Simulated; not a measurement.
**The tin atom (triplet): density functionals in def2-QZVPP**

Aim: run the tin atom (triplet) with a set of functionals in one basis and compare levels, spin and time.

Method: def2-QZVPP, all electrons in the functionals, frozen cores in the correlation of double hybrids and RPA; program: unnamed code, Gaussian basis.

Plan: SPW92, PBE, BLYP, revPBE, r2SCAN, B97M-V, PBE0, B3LYP, r2SCANh, r2SCAN0, BHLYP, CAM-B3LYP, wB97X-V, wB97M-V, HSE06, B2PLYP, PBE-QIDH.

### 1 The atom

A free atom, in its lowest state of this spin that the program finds. No spin-orbit coupling is included. Elements past krypton take def2 core potentials.

1 atom, charge 0, spin multiplicity 3.

No dispersion term is added; B97M-V, wB97X-V, wB97M-V hold VV10 nonlocal correlation. B3LYP takes the VWN-RPA correlation. HSE06 is the plane-wave form.

### 2 SPW92 (unrestricted)

in.yaml reads:

```yaml
crystal:
  periodic: [false, false, false]
  atoms:
    - {symbol: Sn, position_ang: [0.000000, 0.000000, 0.000000]}
basis:
  gaussian: {orbitals: "def2-QZVPP.json"}
magnetization: {spin_polarized: true, initial_magnetization: 2}
hamiltonian: {xc: {name: SPW92}}
```

Launch:

```sh
$ dft run in.yaml --threads 1 --pin off --events-out ev --progress --plain --max-ram 2611MiB
```

Log:

```text
Functional definition: SPW92
  name "SPW92"
  cite "Dirac, Proc. Camb. Phil. Soc. 26, 376 (1930) doi:10.1017/S0305004100016108"
  cite "Slater, Phys. Rev. 81, 385 (1951) doi:10.1103/PhysRev.81.385"
  cite "Perdew & Wang, Phys. Rev. B 45, 13244 (1992) doi:10.1103/PhysRevB.45.13244"
  exchange = slater_x
  correlation = pw_c
405 factors; their error is unknown
mean field evaluation 1: about -5820.4983 eV, gradient 5.4e0 eV
mean field evaluation 2: about -5820.5133 eV, gradient 5.1e0 eV
mean field evaluation 4: about -5820.5935 eV, gradient 2.2e0 eV
mean field evaluation 8: about -5820.5933 eV, gradient 2.2e0 eV
mean field evaluation 16: about -5820.6154 eV, gradient 6.5e-2 eV
mean field -5820.61516792 eV, -213.9036620664 hartree, gradient 6.0e-5 eV, S^2 2.000914; 1 other end points of the search recorded, 0 dependent functions left out
reference -5820.61519413 eV, -213.9036630296 hartree; 12, 10 occupied and 70, 72 virtual orbitals, 405 factors
Total energy: -5820.61519413 eV, -213.9036630296 hartree
```

Run time: 1.3 s. Hardware: 1 thread of Intel Xeon, shared host.

From the report: ⟨S²⟩ of the determinant 2.001 (pure triplet: 2.00).

### 3 PBE (unrestricted)

Edit in.yaml of step 2 so:

```diff
@@ -7,2 +7,3 @@
 magnetization: {spin_polarized: true, initial_magnetization: 2}
-hamiltonian: {xc: {name: SPW92}}
+hamiltonian: {xc: {name: PBE}}
+output: {orbitals: {seedname: orbitals}}
```

Same command.

Log:

```text
Functional definition: PBE
  name "PBE"
  cite "Perdew, Burke & Ernzerhof, Phys. Rev. Lett. 77, 3865 (1996) doi:10.1103/PhysRevLett.77.3865"
  parent pbe
  parameter kappa = 0.804
  parameter beta = 0.06672455060314922
  exchange = pbe_x(kappa = kappa, mu = beta*pi^2/3)
  correlation = pbe_c(beta = beta)
405 factors; their error is unknown
mean field evaluation 1: about -5829.9601 eV, gradient 3.5e0 eV
mean field evaluation 2: about -5830.0402 eV, gradient 1.2e0 eV
mean field evaluation 4: about -5830.0518 eV, gradient 4.0e-2 eV
mean field evaluation 8: about -5830.0494 eV, gradient 5.9e-4 eV
mean field evaluation 16: about -5830.0494 eV, gradient 1.6e-4 eV
mean field -5830.04940641 eV, -214.2503639360 hartree, gradient 4.3e-5 eV, S^2 2.001920; 1 other end points of the search recorded, 0 dependent functions left out
reference -5830.04943989 eV, -214.2503651664 hartree; 12, 10 occupied and 70, 72 virtual orbitals, 405 factors
Total energy: -5830.04943989 eV, -214.2503651664 hartree
```

It took 1.7 s on 1 thread of Intel Xeon, shared host.

From the report: ⟨S²⟩ of the determinant 2.002 (pure triplet: 2.00).

### 4 BLYP (unrestricted)

Edit in.yaml of step 3 so:

```diff
@@ -7,3 +7,2 @@
 magnetization: {spin_polarized: true, initial_magnetization: 2}
-hamiltonian: {xc: {name: PBE}}
-output: {orbitals: {seedname: orbitals}}
+hamiltonian: {xc: {name: BLYP}}
```

Same command.

Log:

```text
Functional definition: BLYP
  name "BLYP"
  cite "Becke, Phys. Rev. A 38, 3098 (1988) doi:10.1103/PhysRevA.38.3098"
  cite "Lee, Yang & Parr, Phys. Rev. B 37, 785 (1988) doi:10.1103/PhysRevB.37.785"
  parameter beta = 0.0042
  parameter a = 0.04918
  parameter b = 0.132
  parameter c = 0.2533
  parameter d = 0.349
  exchange = b88_x(beta = beta)
  correlation = lyp_c(a = a, b = b, c = c, d = d)
405 factors; their error is unknown
mean field evaluation 1: about -5828.7673 eV, gradient 3.6e0 eV
mean field evaluation 2: about -5828.7805 eV, gradient 4.2e0 eV
mean field evaluation 4: about -5828.8549 eV, gradient 1.9e0 eV
mean field evaluation 8: about -5828.8547 eV, gradient 1.9e0 eV
mean field evaluation 16: about -5828.8705 eV, gradient 6.8e-2 eV
mean field -5828.87056964 eV, -214.2070424840 hartree, gradient 5.4e-5 eV, S^2 2.001250; 1 other end points of the search recorded, 0 dependent functions left out
reference -5828.87077200 eV, -214.2070499203 hartree; 12, 10 occupied and 70, 72 virtual orbitals, 405 factors
Total energy: -5828.87077200 eV, -214.2070499203 hartree
```

Run time: 1.9 s. Hardware: 1 thread of Intel Xeon, shared host.

From the report: ⟨S²⟩ of the determinant 2.001 (pure triplet: 2.00).

### 5 revPBE (unrestricted)

Edit in.yaml of step 4 so:

```diff
@@ -7,2 +7,2 @@
 magnetization: {spin_polarized: true, initial_magnetization: 2}
-hamiltonian: {xc: {name: BLYP}}
+hamiltonian: {xc: {name: revPBE}}
```

Launched as before.

Log:

```text
Functional definition: revPBE
  name "revPBE"
  cite "Zhang & Yang, Phys. Rev. Lett. 80, 890 (1998) doi:10.1103/PhysRevLett.80.890"
  cite "Perdew, Burke & Ernzerhof, Phys. Rev. Lett. 77, 3865 (1996) doi:10.1103/PhysRevLett.77.3865"
  parameter kappa = 1.245
  parameter beta = 0.06672455060314922
  exchange = pbe_x(kappa = kappa, mu = beta*pi^2/3)
  correlation = pbe_c(beta = beta)
405 factors; their error is unknown
mean field evaluation 1: about -5831.4272 eV, gradient 3.3e0 eV
mean field evaluation 2: about -5831.5049 eV, gradient 1.5e0 eV
mean field evaluation 4: about -5831.5195 eV, gradient 4.9e-2 eV
mean field evaluation 8: about -5831.5171 eV, gradient 7.2e-4 eV
mean field evaluation 16: about -5831.5171 eV, gradient 1.8e-4 eV
mean field -5831.51707359 eV, -214.3042997101 hartree, gradient 6.2e-5 eV, S^2 2.002399; 1 other end points of the search recorded, 0 dependent functions left out
reference -5831.51711518 eV, -214.3043012388 hartree; 12, 10 occupied and 70, 72 virtual orbitals, 405 factors
Total energy: -5831.51711518 eV, -214.3043012388 hartree
```

Run time: 1.8 s. Hardware: 1 thread of Intel Xeon, shared host.

From the report: ⟨S²⟩ of the determinant 2.002 (pure triplet: 2.00).

### 6 r2SCAN (unrestricted)

Edit in.yaml of step 5 so:

```diff
@@ -7,2 +7,2 @@
 magnetization: {spin_polarized: true, initial_magnetization: 2}
-hamiltonian: {xc: {name: revPBE}}
+hamiltonian: {xc: {name: r2SCAN}}
```

Launched as before.

Log:

```text
Functional definition: r2SCAN
  name "r2SCAN"
  cite "Furness, Kaplan, Ning, Perdew & Sun, J. Phys. Chem. Lett. 11, 8208 (2020) doi:10.1021/acs.jpclett.0c02405"
  cite "Furness, Kaplan, Ning, Perdew & Sun, J. Phys. Chem. Lett. 11, 9248 (2020) doi:10.1021/acs.jpclett.0c03077"
  parent r2scan
  parameter k0 = 0.174
  parameter k1 = 0.065
  parameter a1 = 4.9479
  exchange = r2scan_x(k0 = k0, k1 = k1, a1 = a1)
  correlation = r2scan_c
405 factors; their error is unknown
mean field evaluation 1: about -5832.1699 eV, gradient 3.5e0 eV
mean field evaluation 2: about -5832.2525 eV, gradient 2.1e0 eV
mean field evaluation 4: about -5832.2673 eV, gradient 7.9e-2 eV
mean field evaluation 8: about -5832.2661 eV, gradient 2.6e-3 eV
mean field evaluation 16: about -5832.2661 eV, gradient 2.1e-2 eV
mean field -5832.26606794 eV, -214.3318247450 hartree, gradient 2.7e-5 eV, S^2 2.005154; 1 other end points of the search recorded, 0 dependent functions left out
reference -5832.26608604 eV, -214.3318254100 hartree; 12, 10 occupied and 70, 72 virtual orbitals, 405 factors
Total energy: -5832.26608604 eV, -214.3318254100 hartree
```

Wall time 4.3 s (1 thread of Intel Xeon, shared host).

From the report: ⟨S²⟩ of the determinant 2.005 (pure triplet: 2.00).

### 7 B97M-V (unrestricted)

Edit in.yaml of step 6 so:

```diff
@@ -7,2 +7,2 @@
 magnetization: {spin_polarized: true, initial_magnetization: 2}
-hamiltonian: {xc: {name: r2SCAN}}
+hamiltonian: {xc: {name: B97M-V}}
```

Launched as before.

Log, shortened:

```text
Functional definition: B97M-V
  name "B97M-V"
  cite "Mardirossian & Head-Gordon, J. Chem. Phys. 142, 074111 (2015) doi:10.1063/1.4907719"
  cite "Becke, J. Chem. Phys. 107, 8554 (1997) doi:10.1063/1.475007"
  cite "Vydrov & Van Voorhis, J. Chem. Phys. 133, 244103 (2010) doi:10.1063/1.3521275"
  # Of w^i u^j: cxij and so on, Table III.
[...]
  gx(w, u) = cx00 + cx01*u + cx02*u^2 + (cx10 + cx11*u)*w
  gss(w, u) = css00 + css02*u^2 + css10*w + (css32*w^3 + css42*w^4)*u^2
  gos(w, u) = cos00 + cos01*u + cos03*u^3 + cos10*w + cos32*w^3*u^2
[...]
      + integral(e_c_pw_mod_opposite_spin*gos(b97_w_opposite, b97_u_opposite)) + vv10(b, c)
405 factors; their error is unknown
[...]
mean field -5829.87664291 eV, -214.2440149947 hartree, gradient 4.7e-6 eV, S^2 2.002489; 3 other end points of the search recorded, 0 dependent functions left out
reference -5829.87669008 eV, -214.2440167280 hartree; 12, 10 occupied and 70, 72 virtual orbitals, 405 factors
Total energy: -5829.87669008 eV, -214.2440167280 hartree
```

Wall time 7.5 s (1 thread of Intel Xeon, shared host).

From the report: ⟨S²⟩ of the determinant 2.002 (pure triplet: 2.00).

### 8 PBE0 (unrestricted)

Edit in.yaml of step 7 so:

```diff
@@ -7,2 +7,3 @@
 magnetization: {spin_polarized: true, initial_magnetization: 2}
-hamiltonian: {xc: {name: B97M-V}}
+hamiltonian: {xc: {name: PBE0}}
+output: {orbitals: {seedname: orbitals}}
```

Same command.

Log:

```text
Functional definition: PBE0
  name "PBE0"
  cite "Adamo & Barone, J. Chem. Phys. 110, 6158 (1999) doi:10.1063/1.478522"
  cite "Perdew, Burke & Ernzerhof, Phys. Rev. Lett. 77, 3865 (1996) doi:10.1103/PhysRevLett.77.3865"
  parent pbe
  parameter a = 0.25
  parameter kappa = 0.804
  parameter beta = 0.06672455060314922
  exchange = (1 - a)*pbe_x(kappa = kappa, mu = beta*pi^2/3) + a*exact_x
  correlation = pbe_c(beta = beta)
457 factors; their error is unknown
mean field evaluation 1: about -5830.1740 eV, gradient 2.9e0 eV
mean field evaluation 2: about -5830.2262 eV, gradient 9.6e-1 eV
mean field evaluation 4: about -5830.2298 eV, gradient 4.4e-2 eV
mean field evaluation 8: about -5830.3001 eV, gradient 1.1e-3 eV
mean field evaluation 16: about -5830.3001 eV, gradient 2.8e-4 eV
mean field -5830.30012976 eV, -214.2595778494 hartree, gradient 7.0e-5 eV, S^2 2.003313; 1 other end points of the search recorded, 0 dependent functions left out
reference -5830.30015547 eV, -214.2595787941 hartree; 12, 10 occupied and 70, 72 virtual orbitals, 457 factors
Total energy: -5830.30015547 eV, -214.2595787941 hartree
```

Wall time 2.1 s (1 thread of Intel Xeon, shared host).

From the report: ⟨S²⟩ of the determinant 2.003 (pure triplet: 2.00).

### 9 B3LYP (unrestricted)

Edit in.yaml of step 8 so:

```diff
@@ -7,3 +7,2 @@
 magnetization: {spin_polarized: true, initial_magnetization: 2}
-hamiltonian: {xc: {name: PBE0}}
-output: {orbitals: {seedname: orbitals}}
+hamiltonian: {xc: {name: B3LYP}}
```

Launched as before.

Log, shortened:

```text
Functional definition: B3LYP
  name "B3LYP"
  cite "Stephens, Devlin, Chabalowski & Frisch, J. Phys. Chem. 98, 11623 (1994) doi:10.1021/j100096a001"
  cite "Becke, Phys. Rev. A 38, 3098 (1988) doi:10.1103/PhysRevA.38.3098"
  cite "Lee, Yang & Parr, Phys. Rev. B 37, 785 (1988) doi:10.1103/PhysRevB.37.785"
  cite "Vosko, Wilk & Nusair, Can. J. Phys. 58, 1200 (1980) doi:10.1139/p80-159"
[...]
452 factors; their error is unknown
[...]
mean field -5832.17118007 eV, -214.3283376798 hartree, gradient 3.8e-5 eV, S^2 2.002059; 1 other end points of the search recorded, 0 dependent functions left out
reference -5832.17133267 eV, -214.3283432879 hartree; 12, 10 occupied and 70, 72 virtual orbitals, 452 factors
Total energy: -5832.17133267 eV, -214.3283432879 hartree
```

Wall time 2.2 s (1 thread of Intel Xeon, shared host).

From the report: ⟨S²⟩ of the determinant 2.002 (pure triplet: 2.00).

(Continued in part 2 of 2.)
